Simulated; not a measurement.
# GaN (F-43m): convergence test of the k-point mesh in Python

How fine a k-point mesh does GaN (F-43m) need? Aim: a convergence test of the k-point mesh, for GaN (F-43m), run from a script.

All numbers are computed with an electronic-structure code through its Python package. Level of theory: DFT PBE, plane waves, PAW.

### 1 The system

The structure is cubic, space group F-43m (No. 216). The conventional cell has a = 4.507 Å, b = 4.507 Å, c = 4.507 Å, α = 90.00°, β = 90.00°, γ = 90.00°. Ga (site symmetry -43m) is surrounded by 4 N at 1.95 Å. N (site symmetry -43m) has 4 Ga at 1.95 Å as nearest neighbours.

The script holds or builds the structure itself.

### 2 Script

The input, gan.py:

```python
import dft as az
from ase import Atoms
from tabulate import tabulate


def main() -> None:
    atoms = Atoms(
        ["Ga", "N"],
        scaled_positions=[
            [0.0, 0.0, 0.0],
            [0.75, 0.75, 0.75],
        ],
        cell=[
            [0.0, 2.25350061, 2.25350061],
            [2.25350061, 0.0, 2.25350061],
            [2.25350061, 2.25350061, 0.0],
        ],
        pbc=True,
    )
    structure = az.Crystal.from_ase(atoms)

    model = (
        structure.calculation()
        .occupations("fixed")
        .pseudopotentials("paw")
        .basis(31 * az.Ry)
        .functional(az.Functional.PBE)
    )

    rows = []
    for value in [0.9, 0.7, 0.55, 0.45, 0.35]:
        summary = model.kpoints(spacing=value).run(threads=1, pin="off").report
        rows.append((value, summary["free_energy_ev"] / len(summary["lattice"]["sites"]), summary["n_iterations"], summary["n_kpoints"]))

    print(tabulate(rows, headers=["spacing (1/A)", "F/atom (eV)", "iterations", "k-points"], floatfmt=".4f", tablefmt="grid"))

    for row in rows[:-1]:
        shift = 1000 * (row[1] - rows[-1][1])
        print(f"{row[0]}: {shift:+.2f} meV/atom" + ("  (within 5 meV)" if abs(shift) < 5 else ""))


if __name__ == "__main__":
    main()
```

### 3 The input behind the calls

The engine receives this input (first run):

```yaml
crystal:
  lattice:
    - [0.0, 2.25350061, 2.25350061]
    - [2.25350061, 0.0, 2.25350061]
    - [2.25350061, 2.25350061, 0.0]
  atoms:
    - { symbol: Ga, position: [0.0, 0.0, 0.0] }
    - { symbol: "N", position: [0.75, 0.75, 0.75] }
basis:
  ecutwfc: 421.77648681281397
kpoints:
  mp_grid:
    kspacing: 0.9
hamiltonian:
  xc: pbe
  pseudopotentials:
    kind: paw
scf:
  occupations:
    method: fixed
```

### 4 The run

Command:

```sh
> python gan.py
```

Output:

```text
+-----------------+---------------+--------------+------------+
|   spacing (1/A) |   F/atom (eV) |   iterations |   k-points |
+=================+===============+==============+============+
|          0.9000 |    -2083.8013 |            6 |          4 |
+-----------------+---------------+--------------+------------+
|          0.7000 |    -2083.9176 |            6 |          8 |
+-----------------+---------------+--------------+------------+
|          0.5500 |    -2083.9414 |            6 |         10 |
+-----------------+---------------+--------------+------------+
|          0.4500 |    -2083.9470 |            6 |         16 |
+-----------------+---------------+--------------+------------+
|          0.3500 |    -2083.9486 |            6 |         20 |
+-----------------+---------------+--------------+------------+
0.9: +147.30 meV/atom
0.7: +31.01 meV/atom
0.55: +7.16 meV/atom
0.45: +1.61 meV/atom  (within 5 meV)
```

It took 4 s on 1 thread of Arm Neoverse N1, shared host; peak memory 0.33 GiB.

### 5 What changed from run to run

The engine's inputs for some of the other runs:

Run 2, against run 1:

```diff
@@ -13 +13 @@
-    kspacing: 0.9
+    kspacing: 0.7
```

Run 4, against run 1:

```diff
@@ -13 +13 @@
-    kspacing: 0.9
+    kspacing: 0.45
```

Run 5, against run 1:

```diff
@@ -13 +13 @@
-    kspacing: 0.9
+    kspacing: 0.35
```

### 6 What each run gave

One row for each of the 5 runs:

```tsv
run	k spacing	energy from run 5 (meV/atom)	gap on the mesh (eV)	SCF cycles	CPU time (s)
1	0.9	147.30	1.65	6	0.46
2	0.7	31.01	1.70	6	0.39
3	0.55	7.16	1.71	6	0.49
4	0.45	1.61	1.71	6	0.72
5	0.35	0.00	1.72	6	0.88
```

### 7 Outcome

```
                              quantity           value
                         runs compared               5
       last run but one, from the last  +1.61 meV/atom
within 5 meV/atom of the last run from            0.45
```

What this shows: From a spacing of 0.45 (6×6×6) on it stays within 5 meV an atom of the value at a spacing of 0.35 (7×7×7); the first row (a spacing of 0.9 (3×3×3)) is off by 147.3 meV and the last but one by 1.61 meV. The structure comes from a database of computed cells and needn't be a stable or known phase. Shifts are counted from the finest mesh, which is itself no proven limit.
